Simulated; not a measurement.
# MgB2: a listed cell, distorted in several ways, part 2 of 2

How do energy, forces, pressure and gap of MgB2 change under moves of single atoms, further strains and shifts, swapped elements, distortions that keep the symmetry? Each case is one self-consistent run.

DFT PBEsol, scalar-relativistic, plane waves, PAW.

**6. One atom moved**

Against the listed cell: atom 3 (B) moved by 0.15 Å.

Contents of input.yaml:

```yaml
crystal:
  lattice:
    - [3.0850007055, 0.0, 0.0]
    - [-1.5425003528, 2.6716889817, 0.0]
    - [0.0, 0.0, 3.523]
  atoms:
    - { symbol: Mg, position: [0.0, 0.0, 0.0] }
    - { symbol: B, position: [0.3333333333, 0.6666666667, 0.5] }
    - { symbol: B, position: [0.6747963358, 0.3111226642, 0.4647090548] }
basis:
  ecutwfc: 420
kpoints:
  mp_grid: { grid: [15, 15, 10] }
hamiltonian:
  xc: pbesol
scf:
  occupations: { method: gaussian, width: 0.1 }
output:
  forces: true
  stress: true
  eigenvalues: true
```

Started as:

```sh
$ dft run input.yaml --threads 1 --pin off --max-ram 1331MiB --backend cpu --events-out ev --progress --plain --runs-dir out
```

Log, cut to the lines that bear on the results:

```text
Warning: RAYON_NUM_THREADS=1 ignored (pool sized by the plan → 1); use --threads N
[...]
Pseudopotentials: kind: paw
Pseudopotential: Mg, paw, valence charge 10, recommended cutoff 420 eV (normal), Mg.paw
Pseudopotential: B, paw, valence charge 3, recommended cutoff 420 eV (normal), B.paw
Functional definition: PBEsol
[...]
Crystal: 3 atoms, lattice volume = 29.037 Å³
Basis set: ecut = 420 eV, 563 PW (Γ), exchange–correlation on 48×48×48 points (8 copies of the dense FFT grid, shifted against one another)
Bands: 12, of which v1, the nominal top of the filled ones, is band 8 counted from 1 (7 counted from 0)
Symmetry: 1 space group operations
Space group: P1 (ITA 1), of the structure as read, at distance tolerance 3.1e-5 Å
k-points: 1126 of 2250 (time reversal used)
[...]
SCF iter   1: F=—  HF=-2217.678974 eV  |F-HF|=—  |Δ(HF+E_count)|=         —  Δρ=4.34e-3  dr2=6.41e-3  ethr=1.77e-3  ⟨swp⟩=5.0  Hψ=71489  notcnv=0
[...]
SCF iter   6: F=-2217.677141 eV  HF=-2217.677141 eV  |F-HF|=1.06e-8  |Δ(HF+E_count)|=   2.06e-7  Δρ=7.69e-6  dr2=1.78e-8  ethr=6.25e-10  ⟨swp⟩=5.4  Hψ=60089  notcnv=0
[...]
SCF converged after 6 iterations
Free energy (F): -2217.677141 eV
[...]
E sigma→0 (E₀):  -2217.675482 eV
Entropy (-TS):   -0.003319 eV (-1.106 meV/atom)
Fermi energy:    9.111733 eV
[...]
--- Forces (eV/Å), atoms counted from 1 ---
  atom   1  Mg     0.16276529    -0.14700607    -0.42054104
  atom   2  B      0.17015841    -0.33282193    -0.94041352
  atom   3  B     -0.33294433     0.47984960     1.36087982
[...]
--- Stress (GPa, compression-positive) ---
       -3.425101       0.447198      -0.535717
        0.447197      -1.585912       0.384563
       -0.535716       0.384562      -1.518891
  P = ⅓ Tr σ = -2.1766 GPa (-21.766 kbar)
--- Band table (eV; the first three rows and the last of 1126) ---
  k-point 0: bands = ["-65.5887", "-32.5295", "-32.5258", "-32.5175", "-3.2380", "6.2465", "9.0550", "10.0649", "10.7060", "14.7671", "16.0379", "17.2548"]
[...]
```

Wall time 55 s (1 thread of an Arm CPU, shared host); peak memory 0.77 GiB.

**7. Changing settings: xc_grid 2, chi_scale 0.0**

Edit input.yaml of step 6 so:

```diff
@@ -11,2 +11,3 @@
   ecutwfc: 420
+  xc_grid: 2
 kpoints:
@@ -17,5 +18,6 @@
   occupations: { method: gaussian, width: 0.1 }
+  initial_density: { chi_scale: 0.0 }
 output:
   forces: true
+  eigenvalues: true
   stress: true
-  eigenvalues: true
```

Started as:

```sh
$ dft run input.yaml --threads 1 --pin off --max-ram 1331MiB --backend cpu --events-out ev --progress --plain --runs-dir out
```

Log, cut to the lines that bear on the results:

```text
Warning: RAYON_NUM_THREADS=1 ignored (pool sized by the plan → 1); use --threads N
[...]
[... 4 set-up lines as earlier in the session ...]
[...]
Crystal: 3 atoms, lattice volume = 29.037 Å³
Basis set: ecut = 420 eV, 563 PW (Γ), exchange–correlation on 48×48×48 points (8 copies of the dense FFT grid, shifted against one another)
Bands: 12, of which v1, the nominal top of the filled ones, is band 8 counted from 1 (7 counted from 0)
[... 2 set-up lines as earlier in the session ...]
k-points: 1126 of 2250 (time reversal used)
[...]
SCF iter   1: F=—  HF=-2219.242003 eV  |F-HF|=—  |Δ(HF+E_count)|=         —  Δρ=8.53e-2  dr2=3.89e0  ethr=3.10e-3  ⟨swp⟩=5.0  Hψ=68623  notcnv=0
[...]
SCF iter   8: F=-2217.677141 eV  HF=-2217.677141 eV  |F-HF|=5.32e-9  |Δ(HF+E_count)|=   3.25e-8  Δρ=4.71e-6  dr2=9.37e-9  ethr=6.25e-10  ⟨swp⟩=5.4  Hψ=68007  notcnv=0
[...]
SCF converged after 8 iterations
Free energy (F): -2217.677141 eV
[...]
E sigma→0 (E₀):  -2217.675482 eV
Entropy (-TS):   -0.003319 eV (-1.106 meV/atom)
Fermi energy:    9.111720 eV
[...]
--- Forces (eV/Å), atoms counted from 1 ---
  atom   1  Mg     0.16276915    -0.14700851    -0.42066646
  atom   2  B      0.17021249    -0.33288494    -0.94021209
  atom   3  B     -0.33298653     0.47989858     1.36108430
[...]
--- Stress (GPa, compression-positive) ---
       -3.425136       0.447324      -0.535721
        0.447324      -1.585678       0.384558
       -0.535721       0.384558      -1.518935
  P = ⅓ Tr σ = -2.1766 GPa (-21.766 kbar)
--- Band table (eV; the first three rows and the last of 1126) ---
  k-point 0: bands = ["-65.5888", "-32.5296", "-32.5259", "-32.5175", "-3.2380", "6.2465", "9.0550", "10.0649", "10.7059", "14.7671", "16.0379", "17.2548"]
[...]
```

Run time: 68 s. Hardware: 1 thread of an Arm CPU, shared host; peak memory 0.74 GiB.

| run | ending | energy change | pressure (GPa) | gap (eV) | force (eV/Å) | cycles | time |
| --- | --- | --- | --- | --- | --- | --- | --- |
| step 6 | converged | 0 | -2.2 | 0.00 | 1.48 | 6 | 55 s |
| variant | converged | 0.0 meV/atom | -2.2 | 0.00 | 1.48 | 8 | 68 s |

With the changed start the energy agrees within 0.5 meV/atom. Cost: 8 SCF cycles against 6.

**8. Forces of step 6**

Sizes of the forces (eV/Å): Mg1 0.47, B2 1.01, B3 1.48.

**9. A distortion of lower symmetry**

What differs from the listed cell: strain xx, yy, zz, yz, xz, xy = +1.9, +2.1, +2.7, +0.0, +0.0, +6.0 %; atoms moved by 0.15 Å root mean square, at most 0.18 Å.

Contents of input.yaml:

```yaml
crystal:
  lattice:
    - [3.1429678688, 0.1851000424, 0.0]
    - [-1.4111825955, 2.6351909953, 0.0]
    - [0.0, 0.0, 3.6170641]
  atoms:
    - { symbol: Mg, position: [0.0, 0.0, 0.0003319601] }
    - { symbol: B, position: [0.4014247924, 0.6924203972, 0.49983402] }
    - { symbol: B, position: [0.5985752076, 0.3075796028, 0.49983402] }
basis:
  ecutwfc: 420
kpoints:
  mp_grid: { grid: [12, 14, 10] }
hamiltonian:
  xc: pbesol
scf:
  occupations: { method: gaussian, width: 0.1 }
output:
  forces: true
  stress: true
  eigenvalues: true
```

Started as:

```sh
$ dft run input.yaml --threads 1 --pin off --max-ram 1331MiB --backend cpu --events-out ev --progress --plain --runs-dir out
```

Log, cut to the lines that bear on the results:

```text
Warning: RAYON_NUM_THREADS=1 ignored (pool sized by the plan → 1); use --threads N
[...]
[... 4 set-up lines as earlier in the session ...]
[...]
Crystal: 3 atoms, lattice volume = 30.902 Å³
Basis set: ecut = 420 eV, 591 PW (Γ), exchange–correlation on 48×40×50 points (8 copies of the dense FFT grid, shifted against one another)
Bands: 12, of which v1, the nominal top of the filled ones, is band 8 counted from 1 (7 counted from 0)
[... 1 set-up line as earlier in the session ...]
Space group: P2 (ITA 3), of the structure as read, at distance tolerance 3.1e-5 Å
k-points: 516 of 1680 (time reversal used)
[...]
SCF iter   1: F=—  HF=-2217.129218 eV  |F-HF|=—  |Δ(HF+E_count)|=         —  Δρ=3.54e-3  dr2=3.87e-3  ethr=1.77e-3  ⟨swp⟩=5.0  Hψ=33189  notcnv=0
[...]
SCF iter   6: F=-2217.128303 eV  HF=-2217.128303 eV  |F-HF|=1.14e-11  |Δ(HF+E_count)|=   5.46e-9  Δρ=1.23e-6  dr2=3.39e-10  ethr=1.46e-10  ⟨swp⟩=2.8  Hψ=21838  notcnv=0
[...]
SCF converged after 6 iterations
Free energy (F): -2217.128303 eV
[...]
E sigma→0 (E₀):  -2217.127104 eV
Entropy (-TS):   -0.002397 eV (-0.799 meV/atom)
Fermi energy:    8.747271 eV
[...]
--- Forces (eV/Å), atoms counted from 1 ---
  atom   1  Mg     0.00000000     0.00000000    -0.00938608
  atom   2  B     -2.82576360     1.40793279     0.00469241
  atom   3  B      2.82576360    -1.40793279     0.00469241
[...]
--- Stress (GPa, compression-positive) ---
       10.728546     -20.369430       0.000000
      -20.369429       4.510192       0.000000
        0.000000       0.000000      -8.004316
  P = ⅓ Tr σ = 2.4115 GPa (24.115 kbar)
--- Band table (eV; the first three rows and the last of 516) ---
  k-point 0: bands = ["-66.5424", "-33.4866", "-33.4781", "-33.4664", "-3.6217", "5.4057", "6.8330", "9.5434", "10.6093", "11.5023", "16.2609", "18.7162"]
[...]
```

Wall time 26 s (1 thread of an Arm CPU, shared host); peak memory 0.54 GiB.

**10. A further run, with the input changed**

Edit input.yaml of step 9 so:

```diff
@@ -14,8 +14,9 @@
 hamiltonian:
-  xc: pbesol
+  xc: PBE-sol
 scf:
   occupations: { method: gaussian, width: 0.1 }
+  max_iter: 60
 output:
   forces: true
+  eigenvalues: true
   stress: true
-  eigenvalues: true
```

Started as:

```sh
$ dft run input.yaml --threads 1 --pin off --max-ram 1331MiB --backend cpu --events-out ev --progress --plain --runs-dir out
```

Log:

```text
Error: YAML parse error: error: line 15 column 7: hamiltonian.xc: unknown variant `PBE-sol`, expected one of `lda`, `lda-pw`, `pw92`, `pbe`, `pbesol`, `rpbe`, `revpbe`, `blyp`, `pbe0`, `revpbe0`, `b3lyp`, `b3lyp5`, `hse06`, `wpbeh`, `hiss`, `lc_wpbe`, `cam_b3lyp`, `hf`, `r2scan`, `r2scanh`, `r2scan0`, `r2scan50`
  --> <input>:15:7
   |
13 |   mp_grid: { grid: [12, 14, 10] }
14 | hamiltonian:
15 |   xc: PBE-sol
   |       ^ hamiltonian.xc: unknown variant `PBE-sol`, expected one of `lda`, `lda-pw`, `pw92`, `pbe`, `pbesol`, `rpbe`, `revpbe`, `blyp`, `pbe0`, `revpbe0`, `b3lyp`, `b3lyp5`, `hse06`, `wpbeh`, `hiss`, `lc_wpbe`, `cam_b3lyp`, `hf`, `r2scan`, `r2scanh`, `r2scan0`, `r2scan50`
16 | scf:
17 |   occupations: { method: gaussian, width: 0.1 }
   |
```

Run time: 0.02 s. Hardware: 1 thread, shared host; peak memory 0.05 GiB.

**11. What went wrong**

The program refused the input before any cycle. Its message: «line 15 column 7: hamiltonian.xc: unknown variant `PBE-sol`, expected one of `lda`, `lda-pw`, `pw92`, `pbe`, `pbesol`, `rpbe`, `revpbe`, `blyp`, ...»

The suspect setting: hamiltonian.xc is PBE-sol. The method's name matches nothing in the program's list.

Remedy: set hamiltonian.xc to pbesol. Any name on the list would pass the check; a listed functional of a like name need not be the same functional.

**12. All points side by side**

What follows sums up all 2 parts.

| step | case | energy (meV/atom) | pressure (GPa) | largest force (eV/Å) | gap on the mesh (eV) |
| --- | --- | --- | --- | --- | --- |
|  | listed cell, run earlier | 0 | -3.2 | 0.00 | 0.00 |
| 2 | a distortion of lower symmetry | +84.9* | -8.0 | 0.33 | 0.00 |
| 4 | substitution of an element, cell strained: B → Sc | n/a | 1.5 | 0.00 | 0.00 |
| 5 | a change within the space group | +26.7 | -10.7 | 0.00 | 0.00 |
| 6 | one atom moved | +35.8* | -2.2 | 1.48 | 0.00 |
| 9 | a distortion of lower symmetry | +218.6* | 2.4 | 3.16 | 0.00 |

Energies are counted from the listed cell, with the smearing taken to zero; a star marks another k mesh, which can shift energies by itself, so starred rows don't rank against the others. Other atoms or functionals have another zero of energy (n/a). A gap of 0.00 means none on the mesh at this level.

What this shows: At the listed geometry the pressure is -3.2 GPa and the largest force 0.00 eV/Å: not this functional's equilibrium. The comparable points lie above the listed cell. Among the distorted cells of the listed formula and level the largest force, 3.16 eV/Å, comes in step 9, shared by 2 atoms. The distorted cells of the listed formula and level show no gap on the mesh.
